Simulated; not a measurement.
# Al3Cu: debugging inputs

This session on Al3Cu sets out to alter the input in ways that users do by mistake, and trace each outcome to its cause.

Program: an electronic-structure code. Level of theory: DFT PBEsol, scalar-relativistic, plane waves, PAW. These are calculated values, not measurements.

3 further runs of the same task are left out: 2 that didn't finish, 1 set aside as unsound or not needed. Runs told in other sessions of the task aren't counted.

## Step 1: Starting point

Symmetry: P4/mmm, No. 123, tetragonal system. The conventional cell has a = 2.778 Å, b = 2.778 Å, c = 7.513 Å, α = 90.00°, β = 90.00°, γ = 90.00°. Al (site symmetry 4/mmm) is surrounded by 12 Al at 2.78 to 2.85 Å. Al (site symmetry 4mm) is surrounded by 4 Cu at 2.60 Å and 8 Al at 2.78 to 2.85 Å. Cu (site symmetry 4/mmm) is surrounded by 8 Al at 2.60 Å and 4 Cu at 2.78 Å.

As a file:

```
CELL_PARAMETERS angstrom
2.77841 0.00000 0.00000
0.00000 2.77841 0.00000
0.00000 0.00000 7.51340
ATOMIC_POSITIONS crystal
Al 0.00000 0.00000 0.50000
Al 0.50000 0.50000 0.22612
Al 0.50000 0.50000 0.77388
Cu 0.00000 0.00000 0.00000
```

Source of the structure: the Materials Project (structure only). It is taken as it stands there.

## Step 2: The base input

File input.yaml:

```yaml
crystal:
  lattice:
    - [2.7784054294, 0.0, 0.0]
    - [0.0, 2.7784054294, 0.0]
    - [0.0, 0.0, 7.51340341]
  atoms:
    - { symbol: Al, position: [0.0, 0.0, 0.5] }
    - { symbol: Al, position: [0.5, 0.5, 0.22611551] }
    - { symbol: Al, position: [0.5, 0.5, 0.77388449] }
    - { symbol: Cu, position: [0.0, 0.0, 0.0] }
basis:
  ecutwfc: 420
kpoints:
  mp_grid: { grid: [16, 16, 6] }
hamiltonian:
  xc: pbesol
scf:
  occupations: { method: gaussian, width: 0.1 }
output:
  forces: true
  stress: true
  eigenvalues: true
  populations: true
```

Its results, from an earlier run: -2040.6946 eV/atom at zero smearing, pressure 0.92 GPa, largest force 0.222 eV/Å, no gap on the mesh, in 7 SCF cycles and 14 s.

The trials below also drop the population analysis, and some take a cap on SCF cycles, a coarser mesh or a wider smearing so that they end quickly.

## Step 3: Trial 1

input.yaml: that of step 2 with these lines changed.

```diff
@@ -18,2 +18,5 @@
   occupations: { method: gaussian, width: 0.1 }
+  max_iter: 2
+  convergence: { accept_max_iter: true }
+  initial_density: { chi_scale: 0, normalization: atom }
 output:
@@ -22,2 +25 @@
   eigenvalues: true
-  populations: true
```

Run with:

```
> dft run input.yaml --threads 1 --pin off --max-ram 2560MiB --backend cpu --events-out ev --progress --plain --runs-dir out
```

The log of the run:

```text
Warning: output.stress: scf.convergence.accept_max_iter lets an SCF close with its threshold on dr2 unmet. What such a close leaves in the stress no threshold then bounds, and a free energy that looks settled does not show it. To mend it, remove scf.convergence.accept_max_iter
settings of this run that can trade accuracy for cost: scf.convergence.accept_max_iter: true. Do not mix this run's numbers with those of runs without the same settings; the input reference describes each key
Warning: RAYON_NUM_THREADS=1 ignored (pool sized by the plan → 1); use --threads N
Engine: dft, x86_64-unknown-linux-gnu
Pseudopotentials: kind: paw
Pseudopotential: Al, paw, valence charge 3, recommended cutoff 420 eV (normal), Al.paw
Pseudopotential: Cu, paw, valence charge 19, recommended cutoff 420 eV (normal), Cu.paw
Functional definition: PBEsol
  exchange = pbesol_x
  correlation = pbesol_c
Crystal: 4 atoms, lattice volume = 58.000 Å³
Basis set: ecut = 420 eV, 1157 PW (Γ), exchange–correlation on 40×40×108 points (8 copies of the dense FFT grid, shifted against one another)
Bands: 18, of which v1, the nominal top of the filled ones, is band 14 counted from 1 (13 counted from 0)
Symmetry: 16 space group operations
Space group: P4/mmm (ITA 123), of the structure as read, at distance tolerance 3.9e-5 Å
k-points: 180 of 1536
Non-local potential: Al, projectors of the file, l = 0: 2, l = 1: 2, l = 2: 1
Non-local potential: Cu, projectors of the file, l = 0: 3, l = 1: 2, l = 2: 3, l = 3: 1
PAW form: soft (Blöchl's): semilocal exchange-correlation on the pseudo side does not see the compensation charge
PAW frozen core: Al, regenerated for the run's functional, and the local potential with it (the file was generated under x = pbe(κ = 0.804, μ = 0.2195149727645171), c = pbe(β = 0.06672455060314922))
PAW frozen core: Cu, regenerated for the run's functional, and the local potential with it (the file was generated under x = pbe(κ = 0.804, μ = 0.2195149727645171), c = pbe(β = 0.06672455060314922))
PAW one-centre angular grid: Al, 110 points (default); XC on 64 Gauss nodes
PAW one-centre angular grid: Cu, 590 points (default); XC on 64 Gauss nodes
Initial density: superposition of atomic densities (neutral atoms: chi_scale 0, normalization atom)
Initial wavefunctions: pseudopotential atomic-orbital guess
Functional: x = pbesol(κ = 0.804, μ = 0.12345679012345678), c = pbesol(β = 0.046)
SCF iter   1: F=—  HF=-8166.079408 eV  |F-HF|=—  |Δ(HF+E_count)|=         —  Δρ=3.02e-1  dr2=4.78e1  ethr=3.10e-3  ⟨swp⟩=4.0  Hψ=35483  notcnv=0
preconditioner: auto → Kerker (q_TF=auto, 2.416 Å⁻¹)  [metal: Δε(μ)=0.010 eV  Ē_g=6.235 eV  σ=0.100 eV  W_gap=0.06  n_scr=16 (ndim 8)  ℏωp=21.8 eV  f_vac=0.000  D(μ)=1.73/eV (n_scr^D=8)]
SCF iter   2: F=-8156.565994 eV  HF=-8163.630793 eV  |F-HF|=7.06e0  |Δ(HF+E_count)|=    2.45e0  Δρ=1.08e-1  dr2=8.20e0  ethr=3.10e-3  ⟨swp⟩=4.0  Hψ=24004  notcnv=0
stopped at the declared iteration budget: scf.max_iter = 2 spent with dr2 = 8.2e0 eV against the standard gate 1.0e-7 eV (scf.convergence.accept_max_iter; the run is reported unconverged — every observable carries the unconverged density's error)
SCF 1 stopped at its iteration budget after 2 iterations (unconverged): F = -8156.565994 eV  dr2 = 8.20e0
SCF stopped at the declared iteration budget after 2 iterations (unconverged)
Free energy (F): -8156.565994 eV
Harris-Foulkes:  -8163.630793 eV  (|F-HF|=7.06e0)
Internal energy: -8156.559270 eV  (E = F + TS)
E sigma→0 (E₀):  -8156.562632 eV
Entropy (-TS):   -0.006724 eV (-1.681 meV/atom)
Fermi energy:    10.505638 eV
--- Per-component energies (eV) ---
  E_band       = -415.964796
  E_kinetic    = 371.676935
  E_local      = -7157.981359  (includes V_loc(G=0)·N_el)
  E_nonlocal   = 378.509856
  E_hartree    = 3170.390655
  E_xc         = -213.333198
  E_vxc        = -210.731057  (∫ρ·V_xc dr)
  E_paw        = -2968.934151  (= ΣΔE_a)
  E_vpaw       = -457.904050  (= ΣTr[D̂ρ^β])
  E_aug_tail   = 0.000251  (compensation charges beyond the density's cutoff)
  E_ewald      = -1737.151879
  E_core_change = 0.263619  (= ΣΔE_core)
  E_smearing   = -0.006724  (= −TS)
  E_closure    = 0.000000  (closes the sum)
  Σ components = -8156.565994   (vs F -8156.565994, Δ=0.00e0)
--- Forces (eV/Å), atoms counted from 1 ---
  atom   1  Al    -0.00000000     0.00000000     0.00000000
  atom   2  Al     0.00000000     0.00000000     0.40167076
  atom   3  Al     0.00000000     0.00000000    -0.40167076
  atom   4  Cu     0.00000000     0.00000000     0.00000000
  max |Σ_I F_I| component: 1.30e-18 eV/Å
--- Stress (GPa, compression-positive) ---
        7.279541       0.000000       0.000000
        0.000000       7.279541       0.000000
        0.000000       0.000000     -10.276809
  P = ⅓ Tr σ = 1.4274 GPa (14.274 kbar)
--- Band table (eV; the first three rows and the last of 180) ---
  k-point 0: bands = ["-101.1105", "-58.5253", "-58.5105", "-58.5105", "-1.0486", "1.3858", "1.9837", "7.3249", "7.4783", "8.5491", "8.5491", "8.6200", "9.0072", "11.3639", "16.3135", "16.7434", "16.7434", "18.0759"]
  k-point 1: bands = ["-101.1105", "-58.5253", "-58.5105", "-58.5105", "-0.9837", "0.8594", "2.6476", "6.9327", "7.4784", "8.4096", "8.5490", "8.5490", "9.0072", "12.0700", "16.3005", "16.8059", "16.8059", "18.0884"]
  k-point 2: bands = ["-101.1105", "-58.5253", "-58.5105", "-58.5105", "-0.8051", "0.2755", "3.6544", "5.9366", "7.4786", "8.2597", "8.5488", "8.5488", "9.0072", "13.4936", "16.2753", "16.9752", "16.9752", "17.5847"]
  k-point 179: bands = ["-101.1076", "-58.5305", "-58.5305", "-58.5216", "6.2964", "6.8632", "6.8632", "7.9640", "8.6313", "8.6313", "8.6480", "8.6480", "9.3474", "9.3508", "9.4911", "11.3568", "12.3580", "13.6631"]
settings of this run that can trade accuracy for cost: scf.convergence.accept_max_iter: true. Do not mix this run's numbers with those of runs without the same settings; the input reference describes each key
```

Run time: 16 s. Hardware: 1 thread of Intel Xeon Platinum 8175M at 2.50GHz (Skylake/Cascade Lake), shared host; peak memory 0.49 GiB.

Cause: The run ended without meeting its threshold. The fault is an unconverged density accepted at the iteration limit. The numbers come from a density that isn't self-consistent. The cure is a higher limit and no acceptance.

## Step 4: Trial 2: the input is changed

input.yaml: that of step 2 with these lines changed.

```diff
@@ -17,3 +17,3 @@
 scf:
-  occupations: { method: gaussian, width: 0.1 }
+  occupations: { method: fixed }
 output:
@@ -22,2 +22 @@
   eigenvalues: true
-  populations: true
```

Run with:

```
> dft run input.yaml --threads 1 --pin off --max-ram 2560MiB --backend cpu --events-out ev --progress --plain --runs-dir out
```

The log of the run, shortened:

```text
Warning: RAYON_NUM_THREADS=1 ignored (pool sized by the plan → 1); use --threads N
[...]
Pseudopotentials: kind: paw
Pseudopotential: Al, paw, valence charge 3, recommended cutoff 420 eV (normal), Al.paw
Pseudopotential: Cu, paw, valence charge 19, recommended cutoff 420 eV (normal), Cu.paw
Functional definition: PBEsol
[...]
Crystal: 4 atoms, lattice volume = 58.000 Å³
Basis set: ecut = 420 eV, 1157 PW (Γ), exchange–correlation on 40×40×108 points (8 copies of the dense FFT grid, shifted against one another)
Bands: 18, of which v1, the nominal top of the filled ones, is band 14 counted from 1 (13 counted from 0)
Symmetry: 16 space group operations
Space group: P4/mmm (ITA 123), of the structure as read, at distance tolerance 3.9e-5 Å
k-points: 180 of 1536
[...]
SCF iter   1: F=—  HF=-8161.447977 eV  |F-HF|=—  |Δ(HF+E_count)|=         —  Δρ=2.33e-2  dr2=4.65e-1  ethr=1.77e-3  ⟨swp⟩=4.5  Hψ=14838  notcnv=0  defer=286
[...]
SCF iter   9: F=-8161.400998 eV  HF=-8161.400998 eV  |F-HF|=1.11e-9  |Δ(HF+E_count)|=   2.82e-7  Δρ=2.18e-6  dr2=1.91e-9  ethr=3.57e-10  ⟨swp⟩=5.0  Hψ=17383  notcnv=0
WARN: a fill by count may have filled part of one level: at k-index 176 the highest filled band, 10.471846 eV, and the lowest empty band, 10.471846 eV, stand 7.105e-15 eV apart, within the solve's uncertainty, 3.162e-4 eV. If they are one level, whatever splits it, however little, can [...]
SCF converged after 9 iterations
Free energy (F): -8161.400998 eV
[...]
E sigma→0 (E₀):  -8161.400998 eV
Fermi energy:    14.820326 eV
[...]
--- Forces (eV/Å), atoms counted from 1 ---
  atom   1  Al     0.00000000     0.00000000     0.00000000
  atom   2  Al     0.00000000     0.00000000     0.50347819
  atom   3  Al     0.00000000     0.00000000    -0.50347819
  atom   4  Cu     0.00000000     0.00000000     0.00000000
[...]
--- Stress (GPa, compression-positive) ---
        1.850263       0.000000       0.000000
        0.000000       1.850263       0.000000
        0.000000       0.000000       2.188275
  P = ⅓ Tr σ = 1.9629 GPa (19.629 kbar)
--- Band table (eV; the first three rows and the last of 180) ---
  k-point 0: bands = ["-103.3188", "-60.8322", "-60.8187", "-60.8187", "-0.9416", "1.5312", "1.7944", "5.4937", "5.6990", "6.4313", "6.4313", "6.7860", "8.6239", "11.0215", "16.6783", "16.9243", "16.9243", "18.2208"]
[...]
```

Wall time 15 s (1 thread of Intel Xeon Platinum 8175M at 2.50GHz (Skylake/Cascade Lake), shared host); peak memory 0.49 GiB.

Cause: The run ends without an error, yet its numbers are not those of the crystal and state that were meant. The fault is fixed occupations on a metal. Bands cross the Fermi level, so no fixed count of filled bands holds at every k-point. It gives an energy at zero smearing 344 meV per atom above the sound run's, a pressure of 2.0 GPa against 0.9 and a largest force of 0.50 eV/Å against 0.22. The cure is a smearing.

## Step 5: Trial 3: an altered input

input.yaml: that of step 2 with these lines changed.

```diff
@@ -13,3 +13,3 @@
 kpoints:
-  mp_grid: { grid: [16, 16, 6] }
+  mp_grid: { grid: [1, 1, 1] }
 hamiltonian:
@@ -22,2 +22 @@
   eigenvalues: true
-  populations: true
```

Run with:

```
> dft run input.yaml --threads 1 --pin off --max-ram 2560MiB --backend cpu --events-out ev --progress --plain --runs-dir out
```

The log of the run, shortened:

```text
Warning: RAYON_NUM_THREADS=1 ignored (pool sized by the plan → 1); use --threads N
[...]
Pseudopotentials: kind: paw
Pseudopotential: Al, paw, valence charge 3, recommended cutoff 420 eV (normal), Al.paw
Pseudopotential: Cu, paw, valence charge 19, recommended cutoff 420 eV (normal), Cu.paw
Functional definition: PBEsol
[...]
Crystal: 4 atoms, lattice volume = 58.000 Å³
Basis set: ecut = 420 eV, 1157 PW (Γ), exchange–correlation on 40×40×108 points (8 copies of the dense FFT grid, shifted against one another)
Bands: 18, of which v1, the nominal top of the filled ones, is band 14 counted from 1 (13 counted from 0)
Symmetry: 16 space group operations
Space group: P4/mmm (ITA 123), of the structure as read, at distance tolerance 3.9e-5 Å
k-points: 1
[...]
SCF iter   1: F=—  HF=-8175.129030 eV  |F-HF|=—  |Δ(HF+E_count)|=         —  Δρ=5.90e-2  dr2=3.57e0  ethr=1.77e-3  ⟨swp⟩=7.0  Hψ=101  notcnv=0
[...]
SCF iter   8: F=-8174.016828 eV  HF=-8174.016828 eV  |F-HF|=9.06e-9  |Δ(HF+E_count)|=   1.78e-7  Δρ=3.85e-6  dr2=1.08e-8  ethr=3.57e-10  ⟨swp⟩=5.0  Hψ=83  notcnv=0
[...]
SCF converged after 8 iterations
Free energy (F): -8174.016828 eV
[...]
E sigma→0 (E₀):  -8174.016828 eV
Fermi energy:    13.626154 eV
[...]
--- Forces (eV/Å), atoms counted from 1 ---
  atom   1  Al     0.00000000     0.00000000     0.00000000
  atom   2  Al    -0.00000000     0.00000000    -4.93436598
  atom   3  Al    -0.00000000     0.00000000     4.93436598
  atom   4  Cu     0.00000000     0.00000000     0.00000000
[...]
--- Stress (GPa, compression-positive) ---
     -103.218610       0.000000       0.000000
        0.000000    -103.218610       0.000000
        0.000000       0.000000     167.184265
  P = ⅓ Tr σ = -13.0843 GPa (-130.843 kbar)
--- Band table (eV) ---
  k-point 0: bands = ["-99.2155", "-56.7686", "-56.7655", "-56.7655", "-1.6368", "1.1057", "2.4979", "8.4197", "8.6862", "9.0529", "10.1399", "10.1399", "10.6867", "11.7370", "15.5153", "16.0534", "16.0534", "17.9809"]
```

It took 0.85 s on 1 thread of Intel Xeon Platinum 8175M at 2.50GHz (Skylake/Cascade Lake), shared host; peak memory 0.33 GiB.

What went wrong: The run finishes without an error. The fault is one k-point for a metal. One point can't sample a Fermi surface. It gives an energy at zero smearing 2.81 eV per atom below the sound run's, a pressure of -13.1 GPa against 0.9, a largest force of 4.93 eV/Å against 0.22 and a gap of 3.78 eV where the sound run has none. The cure is a converged mesh.

## Step 6: Trial 4: an altered input

input.yaml: that of step 2 with these lines changed.

```diff
@@ -18,2 +18,3 @@
   occupations: { method: gaussian, width: 0.1 }
+  n_extra_bands: 0
 output:
@@ -22,2 +23 @@
   eigenvalues: true
-  populations: true
```

Run with:

```
> dft run input.yaml --threads 1 --pin off --max-ram 2560MiB --backend cpu --events-out ev --progress --plain --runs-dir out
```

The log of the run:

```text
Error: inconsistent input (scf.n_extra_bands, scf.occupations.method): n_bands = 14 leaves no empty band above the 14 bands per channel that the deck's 28 electrons occupy, and the occupations search for the Fermi level (a smearing at a finite width, or tetrahedra): a level found among occupied bands alone can fill a metal as an insulator; raise scf.n_extra_bands until at least 15 bands are solved (omitted, it auto-derives to 18) (see scf.n_extra_bands in the input reference)
```

Run time: 0.23 s. Hardware: 1 thread of Intel Xeon Platinum 8175M at 2.50GHz (Skylake/Cascade Lake), shared host; peak memory 0.096 GiB.

What went wrong: The program refused the input before any cycle. The fault is no empty bands beside a smearing. A smearing spreads electrons over states above the Fermi level, and these must be among the bands solved. The cure is more bands, as the default count gives.

## Step 7: Results

| quantity | value |
| --- | --- |
| trial 1 | an unconverged density accepted at the iteration limit: not converged |
| trial 2 | fixed occupations on a metal: converged, wrong result |
| trial 3 | one k-point for a metal: converged, wrong result |
| trial 4 | no empty bands beside a smearing: refused |

Of the 4 altered inputs in this session: 1 refused, 1 not converged or ended by an error and 2 finished with a wrong result. Those that finish are the dangerous kind: their numbers look like results, and only the log's warnings or a comparison with a sound run give them away.
